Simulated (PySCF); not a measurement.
**RbLi: basis, grid and Hamiltonian**

Aim: see how much the energy and properties of RbLi depend on the numerical set-up.

The runs use PySCF 2.14.0; each script names its method and basis.

2 further runs of the same task are left out: 1 for a known fault of the program, 1 that didn't finish.

## 1. The system as given

RbLi: 2 atoms, charge 0, spin multiplicity 1.

Bond lengths: Rb1–Li2 3.345 Å.

## 2. The run that the others are compared with

input.py reads:

```python
from pyscf import gto, dft

mol = gto.M(
    atom='Rb 0 0 0; Li 0 0 3.345',
    basis='def2-tzvp',
    ecp={'Rb': 'def2-tzvp'},
    charge=0,
    spin=0,
    symmetry=True,
    verbose=4,
)
mf = dft.RKS(mol, xc='b3pw91')
mf.kernel()
mf.mulliken_pop()
mf.dip_moment()
print('orbital energies (hartree):', mf.mo_energy[..., max(0, mol.nelec[1]-3):mol.nelec[0]+3].round(4))
```

Run with:

```
$ OMP_NUM_THREADS=1 python input.py
```

The log of this run is left out.

Base result: E(SCF) = -31.621122 Eh, 8 cycles, μ = 3.75 D.

The bond length is a typed value, not an optimised one.

## 3. Cartesian functions on

Variant 1 changes Cartesian functions: off → on.

input.py: that of step 2 with these lines changed.

```diff
@@ -9,2 +9,3 @@
     symmetry=True,
+    cart=True,
     verbose=4,
```

Run with:

```
$ OMP_NUM_THREADS=1 python input.py
```

Output:

```text
WARN: This version does not support symmetry Coov for cartesian GTO basis. Its subgroup C2v is used

PySCF version 2.14.0

[INPUT] verbose = 4
[INPUT] num. atoms = 2
[INPUT] num. electrons = 12
[INPUT] charge = 0
[INPUT] spin (= nelec alpha-beta = 2S) = 0
[INPUT] symmetry True subgroup None
[INPUT] Mole.unit = angstrom
[INPUT] Cartesian GTO integrals (6d 10f)
[INPUT] Symbol           X                Y                Z      unit          X                Y                Z       unit  Magmom
[INPUT]  1 Rb     0.000000000000   0.000000000000   0.000000000000 AA    0.000000000000   0.000000000000   0.000000000000 Bohr   0.0
[INPUT]  2 Li     0.000000000000   0.000000000000   3.345000000000 AA    0.000000000000   0.000000000000   6.321133886670 Bohr   0.0

nuclear repulsion = 4.27138555899552
point group symmetry = Coov, use subgroup C2v
symmetry origin: [0.         0.         0.47408504]
symmetry axis x: [1. 0. 0.]
symmetry axis y: [0. 1. 0.]
symmetry axis z: [0. 0. 1.]
num. orbitals of irrep A1 = 27
num. orbitals of irrep A2 = 3
num. orbitals of irrep B1 = 10
num. orbitals of irrep B2 = 10
number of shells = 21
number of NR pGTOs = 66
number of NR cGTOs = 50
basis = def2-tzvp
ecp = {'Rb': 'def2-tzvp'}

******** <class 'pyscf.dft.rks_symm.SymAdaptedRKS'> ********
method = SymAdaptedRKS
initial guess = minao
damping factor = 0
level_shift factor = 0
DIIS = <class 'pyscf.scf.diis.CDIIS'>
diis_start_cycle = 1
diis_space = 8
diis_damp = 0
SCF conv_tol = 1e-09
SCF conv_tol_grad = None
SCF max_cycles = 50
direct_scf = True
direct_scf_tol = 1e-13
XC library pyscf.dft.libxc version 7.0.0
    S. Lehtola, C. Steigemann, M. J.T. Oliveira, and M. A.L. Marques.,  SoftwareX 7, 1–5 (2018)
XC functionals = b3pw91
    A. D. Becke.,  J. Chem. Phys. 98, 5648 (1993)
radial grids:
    Treutler-Ahlrichs [JCP 102, 346 (1995); DOI:10.1063/1.469408] (M4) radial grids

becke partition: Becke, JCP 88, 2547 (1988); DOI:10.1063/1.454033
pruning grids: <function nwchem_prune>
grids dens level: 3
symmetrized grids: True
atomic radii adjust function: <function treutler_atomic_radii_adjust>
small_rho_cutoff = 0
Freeze 0 electrons in irreps []
    12 free electrons in irreps A1 A2 B1 B2
Set gradient conv threshold to 3.16228e-05
Initial guess from minao.
tot grids = 35632
init E= -28.8649293420692
HOMO (A1) = -0.229086430957206  LUMO (A1) = -0.150981537032234  gap/eV = 2.12534
cycle= 1 E= -31.5746216617468  delta_E= -2.71  |g|= 0.313  |ddm|= 4.75
HOMO (A1) = -0.0952817197723228  LUMO (A1) = -0.0296975882121666  gap/eV = 1.78464
cycle= 2 E= -31.6059665505345  delta_E= -0.0313  |g|= 0.181  |ddm|= 2.07
HOMO (A1) = -0.110221299579128  LUMO (A1) = -0.0426911544683475  gap/eV = 1.83759
cycle= 3 E= -31.6210066044128  delta_E= -0.015  |g|= 0.0104  |ddm|= 0.654
HOMO (A1) = -0.116361697834198  LUMO (A1) = -0.0457461556934473  gap/eV = 1.92155
cycle= 4 E= -31.6211467288259  delta_E= -0.00014  |g|= 0.00808  |ddm|= 0.148
HOMO (A1) = -0.115342914208391  LUMO (A1) = -0.0457506182372185  gap/eV = 1.89370
cycle= 5 E= -31.6212168979624  delta_E= -7.02e-05  |g|= 0.00123  |ddm|= 0.0467
HOMO (A1) = -0.115556130923253  LUMO (A1) = -0.0459045804953986  gap/eV = 1.89532
cycle= 6 E= -31.621218014791  delta_E= -1.12e-06  |g|= 0.000169  |ddm|= 0.0085
HOMO (A1) = -0.115594203958254  LUMO (A1) = -0.0459374239842698  gap/eV = 1.89546
cycle= 7 E= -31.6212180400933  delta_E= -2.53e-08  |g|= 2.54e-05  |ddm|= 0.00283
HOMO (A1) = -0.115584506638468  LUMO (A1) = -0.045927900083705  gap/eV = 1.89545
cycle= 8 E= -31.621218040591  delta_E= -4.98e-10  |g|= 6.46e-06  |ddm|= 0.00031
HOMO (A1) = -0.115582993754085  LUMO (A1) = -0.0459267540012902  gap/eV = 1.89544
Extra cycle  E= -31.6212180406223  delta_E= -3.13e-11  |g|= 3.33e-06  |ddm|= 9.05e-05
converged SCF energy = -31.6212180406223
 ** Mulliken pop  **
pop of  0 Rb 4s           0.03209
pop of  0 Rb 5s          -0.30909
pop of  0 Rb 6s           1.51767
pop of  0 Rb 7s           0.74390
pop of  0 Rb 8s           0.76861
pop of  0 Rb 9s           0.11699
pop of  0 Rb 4px          1.60638
pop of  0 Rb 4py          1.60638
pop of  0 Rb 4pz          1.60454
pop of  0 Rb 5px          0.38194
pop of  0 Rb 5py          0.38194
pop of  0 Rb 5pz          0.37915
pop of  0 Rb 6px          0.01293
pop of  0 Rb 6py          0.01293
pop of  0 Rb 6pz          0.06340
pop of  0 Rb 7px         -0.00149
pop of  0 Rb 7py         -0.00149
pop of  0 Rb 7pz          0.00511
pop of  0 Rb 4dxx        -0.00563
pop of  0 Rb 4dxy         0.00000
pop of  0 Rb 4dxz         0.00015
pop of  0 Rb 4dyy        -0.00563
pop of  0 Rb 4dyz         0.00015
pop of  0 Rb 4dzz         0.01390
pop of  0 Rb 5dxx        -0.05017
pop of  0 Rb 5dxy         0.00000
pop of  0 Rb 5dxz        -0.00000
pop of  0 Rb 5dyy        -0.05017
pop of  0 Rb 5dyz        -0.00000
pop of  0 Rb 5dzz         0.02250
pop of  0 Rb 6dxx         0.00333
pop of  0 Rb 6dxy         0.00000
pop of  0 Rb 6dxz         0.00000
pop of  0 Rb 6dyy         0.00333
pop of  0 Rb 6dyz         0.00000
pop of  0 Rb 6dzz        -0.00423
pop of  1 Li 1s           0.36446
pop of  1 Li 2s           1.27234
pop of  1 Li 3s           0.33505
pop of  1 Li 4s           0.49018
pop of  1 Li 5s           0.64854
pop of  1 Li 2px          0.00000
pop of  1 Li 2py          0.00000
pop of  1 Li 2pz          0.00450
pop of  1 Li 3px          0.00009
pop of  1 Li 3py          0.00009
pop of  1 Li 3pz          0.03524
pop of  1 Li 4px          0.00000
pop of  1 Li 4py          0.00000
pop of  1 Li 4pz          0.00007
 ** Mulliken atomic charges  **
charge of    0Rb =      0.15058
charge of    1Li =     -0.15058
Dipole moment(X, Y, Z, Debye):  0.00000,  0.00000, -3.82249
orbital energies (hartree): [-0.6383 -0.6372 -0.1156 -0.0459 -0.0237 -0.0237]
```

It took 2.5 s on 1 thread of Arm Neoverse N1, shared host; peak memory 0.18 GiB.

This run: E(SCF) = -31.621218 Eh (-0.0026 eV from the base), 8 cycles, μ = 3.82 D.

## 4. Def2-tzvpp

Variant 2 changes basis set: def2-tzvp → def2-tzvpp.

input.py: that of step 2 with these lines changed.

```diff
@@ -4,4 +4,4 @@
     atom='Rb 0 0 0; Li 0 0 3.345',
-    basis='def2-tzvp',
-    ecp={'Rb': 'def2-tzvp'},
+    basis='def2-tzvpp',
+    ecp={'Rb': 'def2-tzvpp'},
     charge=0,
```

Run with:

```
$ OMP_NUM_THREADS=1 python input.py
```

Output:

```text
[... 14 set-up lines left out, the same as in an earlier log ...]
point group symmetry = Coov
[... 4 set-up lines left out, the same as in an earlier log ...]
num. orbitals of irrep A1 = 23
num. orbitals of irrep E1x = 12
num. orbitals of irrep E1y = 12
num. orbitals of irrep E2x = 5
num. orbitals of irrep E2y = 5
num. orbitals of irrep E3x = 1
num. orbitals of irrep E3y = 1
number of shells = 23
number of NR pGTOs = 75
number of NR cGTOs = 59
basis = def2-tzvpp
ecp = {'Rb': 'def2-tzvpp'}
[... 29 set-up lines left out, the same as in an earlier log ...]
    12 free electrons in irreps A1 E1x E1y E2x E2y E3x E3y
[... 3 set-up lines left out, the same as in an earlier log ...]
init E= -28.9153653196973
HOMO (A1) = -0.228822352629548  LUMO (A1) = -0.150816653896746  gap/eV = 2.12264
cycle= 1 E= -31.5758865378768  delta_E= -2.66  |g|= 0.311  |ddm|= 2.49
HOMO (A1) = -0.0943925700915627  LUMO (A1) = -0.031189322187775  gap/eV = 1.71985
cycle= 2 E= -31.6072107438335  delta_E= -0.0313  |g|= 0.177  |ddm|= 1.65
HOMO (A1) = -0.111396443279675  LUMO (A1) = -0.043657489028005  gap/eV = 1.84327
cycle= 3 E= -31.6210988406383  delta_E= -0.0139  |g|= 0.00869  |ddm|= 0.518
HOMO (A1) = -0.116311612774762  LUMO (A1) = -0.0461722472352157  gap/eV = 1.90859
cycle= 4 E= -31.6212119731768  delta_E= -0.000113  |g|= 0.00632  |ddm|= 0.106
HOMO (A1) = -0.115421460795481  LUMO (A1) = -0.0461154972445132  gap/eV = 1.88591
cycle= 5 E= -31.6212601509568  delta_E= -4.82e-05  |g|= 0.00124  |ddm|= 0.0365
HOMO (A1) = -0.115660649044245  LUMO (A1) = -0.046236720944242  gap/eV = 1.88912
cycle= 6 E= -31.6212608828696  delta_E= -7.32e-07  |g|= 0.000222  |ddm|= 0.00325
HOMO (A1) = -0.115680780162413  LUMO (A1) = -0.0462639700203855  gap/eV = 1.88893
cycle= 7 E= -31.6212609317079  delta_E= -4.88e-08  |g|= 2.19e-05  |ddm|= 0.00161
HOMO (A1) = -0.115675449881836  LUMO (A1) = -0.0462582833881942  gap/eV = 1.88894
cycle= 8 E= -31.6212609321569  delta_E= -4.49e-10  |g|= 7.17e-06  |ddm|= 0.000143
HOMO (A1) = -0.115673688251791  LUMO (A1) = -0.0462574415602472  gap/eV = 1.88891
Extra cycle  E= -31.6212609321841  delta_E= -2.72e-11  |g|= 4.7e-06  |ddm|= 6.61e-05
converged SCF energy = -31.6212609321841
 ** Mulliken pop  **
pop of  0 Rb 4s           0.03205
pop of  0 Rb 5s          -0.30874
pop of  0 Rb 6s           1.51200
pop of  0 Rb 7s           0.75827
pop of  0 Rb 8s           0.68239
pop of  0 Rb 9s           0.07740
pop of  0 Rb 4px          1.60665
pop of  0 Rb 4py          1.60665
pop of  0 Rb 4pz          1.60652
pop of  0 Rb 5px          0.38188
pop of  0 Rb 5py          0.38188
pop of  0 Rb 5pz          0.37398
pop of  0 Rb 6px          0.01238
pop of  0 Rb 6py          0.01238
pop of  0 Rb 6pz          0.05073
pop of  0 Rb 7px         -0.00142
pop of  0 Rb 7py         -0.00142
pop of  0 Rb 7pz          0.00293
pop of  0 Rb 4dxy         0.00000
pop of  0 Rb 4dyz         0.00015
pop of  0 Rb 4dz^2        0.00507
pop of  0 Rb 4dxz         0.00015
pop of  0 Rb 4dx2-y2      0.00000
pop of  0 Rb 5dxy         0.00000
pop of  0 Rb 5dyz         0.00000
pop of  0 Rb 5dz^2        0.02331
pop of  0 Rb 5dxz         0.00000
pop of  0 Rb 5dx2-y2      0.00000
pop of  0 Rb 6dxy         0.00000
pop of  0 Rb 6dyz         0.00000
pop of  0 Rb 6dz^2       -0.00349
pop of  0 Rb 6dxz         0.00000
pop of  0 Rb 6dx2-y2      0.00000
pop of  0 Rb 4f-3         0.00000
pop of  0 Rb 4f-2         0.00000
pop of  0 Rb 4f-1         0.00000
pop of  0 Rb 4f+0         0.00001
pop of  0 Rb 4f+1         0.00000
pop of  0 Rb 4f+2         0.00000
pop of  0 Rb 4f+3         0.00000
pop of  1 Li 1s           0.36445
pop of  1 Li 2s           1.27243
pop of  1 Li 3s           0.33463
pop of  1 Li 4s           0.48519
pop of  1 Li 5s           0.68002
pop of  1 Li 2px          0.00000
pop of  1 Li 2py          0.00000
pop of  1 Li 2pz          0.00435
pop of  1 Li 3px          0.00016
pop of  1 Li 3py          0.00016
pop of  1 Li 3pz          0.04348
pop of  1 Li 4px          0.00000
pop of  1 Li 4py          0.00000
pop of  1 Li 4pz          0.00007
pop of  1 Li 3dxy         0.00000
pop of  1 Li 3dyz         0.00020
pop of  1 Li 3dz^2        0.00295
pop of  1 Li 3dxz         0.00020
pop of  1 Li 3dx2-y2      0.00000
 ** Mulliken atomic charges  **
charge of    0Rb =      0.18832
charge of    1Li =     -0.18832
Dipole moment(X, Y, Z, Debye):  0.00000,  0.00000, -3.77735
orbital energies (hartree): [-0.6387 -0.6376 -0.1157 -0.0463 -0.0239 -0.0239]
```

It took 2.9 s on 1 thread of Arm Neoverse N1, shared host; peak memory 0.2 GiB.

Outcome: E(SCF) = -31.621261 Eh, 8 cycles, μ = 3.78 D.

## 5. Integration grid (50, 194)

Variant 3 changes integration grid: default → (50, 194).

input.py: that of step 2 with these lines changed.

```diff
@@ -12,2 +12,3 @@
 mf = dft.RKS(mol, xc='b3pw91')
+mf.grids.atom_grid = (50, 194)
 mf.kernel()
```

Run with:

```
$ OMP_NUM_THREADS=1 python input.py
```

Output:

```text
[... 19 set-up lines left out, the same as in an earlier log ...]
num. orbitals of irrep A1 = 21
num. orbitals of irrep E1x = 10
num. orbitals of irrep E1y = 10
num. orbitals of irrep E2x = 3
num. orbitals of irrep E2y = 3
[... 1 set-up line left out, the same as in an earlier log ...]
number of NR pGTOs = 63
number of NR cGTOs = 47
[... 29 set-up lines left out, the same as in an earlier log ...]
User specified grid scheme (50, 194)
[... 2 set-up lines left out, the same as in an earlier log ...]
    12 free electrons in irreps A1 E1x E1y E2x E2y
[... 2 set-up lines left out, the same as in an earlier log ...]
tot grids = 12536
init E= -28.9156067835069
HOMO (A1) = -0.228216874998309  LUMO (A1) = -0.150765297859842  gap/eV = 2.10756
cycle= 1 E= -31.5779416675604  delta_E= -2.66  |g|= 0.307  |ddm|= 2.51
HOMO (A1) = -0.0968758730364783  LUMO (A1) = -0.0313589491858066  gap/eV = 1.78281
cycle= 2 E= -31.6085981080337  delta_E= -0.0307  |g|= 0.17  |ddm|=  1.8
HOMO (A1) = -0.111184643050851  LUMO (A1) = -0.0433162625399846  gap/eV = 1.84679
cycle= 3 E= -31.6210085389602  delta_E= -0.0124  |g|= 0.00828  |ddm|= 0.548
HOMO (A1) = -0.116384787298193  LUMO (A1) = -0.0460126854809371  gap/eV = 1.91492
cycle= 4 E= -31.6211058677466  delta_E= -9.73e-05  |g|= 0.00675  |ddm|= 0.104
HOMO (A1) = -0.115503776693091  LUMO (A1) = -0.0459948637183059  gap/eV = 1.89143
cycle= 5 E= -31.6211557397478  delta_E= -4.99e-05  |g|= 0.00109  |ddm|= 0.0374
HOMO (A1) = -0.115685107487199  LUMO (A1) = -0.0461263298529857  gap/eV = 1.89279
cycle= 6 E= -31.6211565956096  delta_E= -8.56e-07  |g|= 0.000183  |ddm|= 0.00655
HOMO (A1) = -0.115726697494336  LUMO (A1) = -0.0461647515033623  gap/eV = 1.89288
cycle= 7 E= -31.6211566257904  delta_E= -3.02e-08  |g|= 2.38e-05  |ddm|= 0.00226
HOMO (A1) = -0.115716955993754  LUMO (A1) = -0.0461553092143021  gap/eV = 1.89287
cycle= 8 E= -31.6211566261684  delta_E= -3.78e-10  |g|= 6.81e-06  |ddm|= 0.000159
HOMO (A1) = -0.115715319619437  LUMO (A1) = -0.0461544317769753  gap/eV = 1.89285
Extra cycle  E= -31.6211566261949  delta_E= -2.65e-11  |g|= 4.29e-06  |ddm|= 8.21e-05
converged SCF energy = -31.6211566261949
 ** Mulliken pop  **
pop of  0 Rb 4s           0.03204
pop of  0 Rb 5s          -0.30869
pop of  0 Rb 6s           1.51169
pop of  0 Rb 7s           0.75759
pop of  0 Rb 8s           0.72100
pop of  0 Rb 9s           0.09034
pop of  0 Rb 4px          1.60679
pop of  0 Rb 4py          1.60679
pop of  0 Rb 4pz          1.60489
pop of  0 Rb 5px          0.38163
pop of  0 Rb 5py          0.38163
pop of  0 Rb 5pz          0.37864
pop of  0 Rb 6px          0.01281
pop of  0 Rb 6py          0.01281
pop of  0 Rb 6pz          0.07442
pop of  0 Rb 7px         -0.00147
pop of  0 Rb 7py         -0.00147
pop of  0 Rb 7pz          0.01006
pop of  0 Rb 4dxy         0.00000
pop of  0 Rb 4dyz         0.00014
pop of  0 Rb 4dz^2        0.00517
pop of  0 Rb 4dxz         0.00014
pop of  0 Rb 4dx2-y2      0.00000
pop of  0 Rb 5dxy         0.00000
pop of  0 Rb 5dyz        -0.00000
pop of  0 Rb 5dz^2        0.03001
pop of  0 Rb 5dxz        -0.00000
pop of  0 Rb 5dx2-y2      0.00000
pop of  0 Rb 6dxy         0.00000
pop of  0 Rb 6dyz         0.00000
pop of  0 Rb 6dz^2       -0.00230
pop of  0 Rb 6dxz         0.00000
pop of  0 Rb 6dx2-y2      0.00000
pop of  1 Li 1s           0.36446
pop of  1 Li 2s           1.27231
pop of  1 Li 3s           0.33529
pop of  1 Li 4s           0.47896
pop of  1 Li 5s           0.60900
pop of  1 Li 2px          0.00000
pop of  1 Li 2py          0.00000
pop of  1 Li 2pz          0.00452
pop of  1 Li 3px          0.00009
pop of  1 Li 3py          0.00009
pop of  1 Li 3pz          0.03051
pop of  1 Li 4px          0.00000
pop of  1 Li 4py          0.00000
pop of  1 Li 4pz          0.00007
 ** Mulliken atomic charges  **
charge of    0Rb =      0.09532
charge of    1Li =     -0.09532
Dipole moment(X, Y, Z, Debye):  0.00000,  0.00000, -3.75112
orbital energies (hartree): [-0.6389 -0.6378 -0.1157 -0.0462 -0.0239 -0.0239]
```

Run time: 1.6 s. Hardware: 1 thread of Arm Neoverse N1, shared host.

This run: E(SCF) = -31.621157 Eh (-0.0010 eV from the base), 8 cycles, μ = 3.75 D.

[end of part 1 of 2]
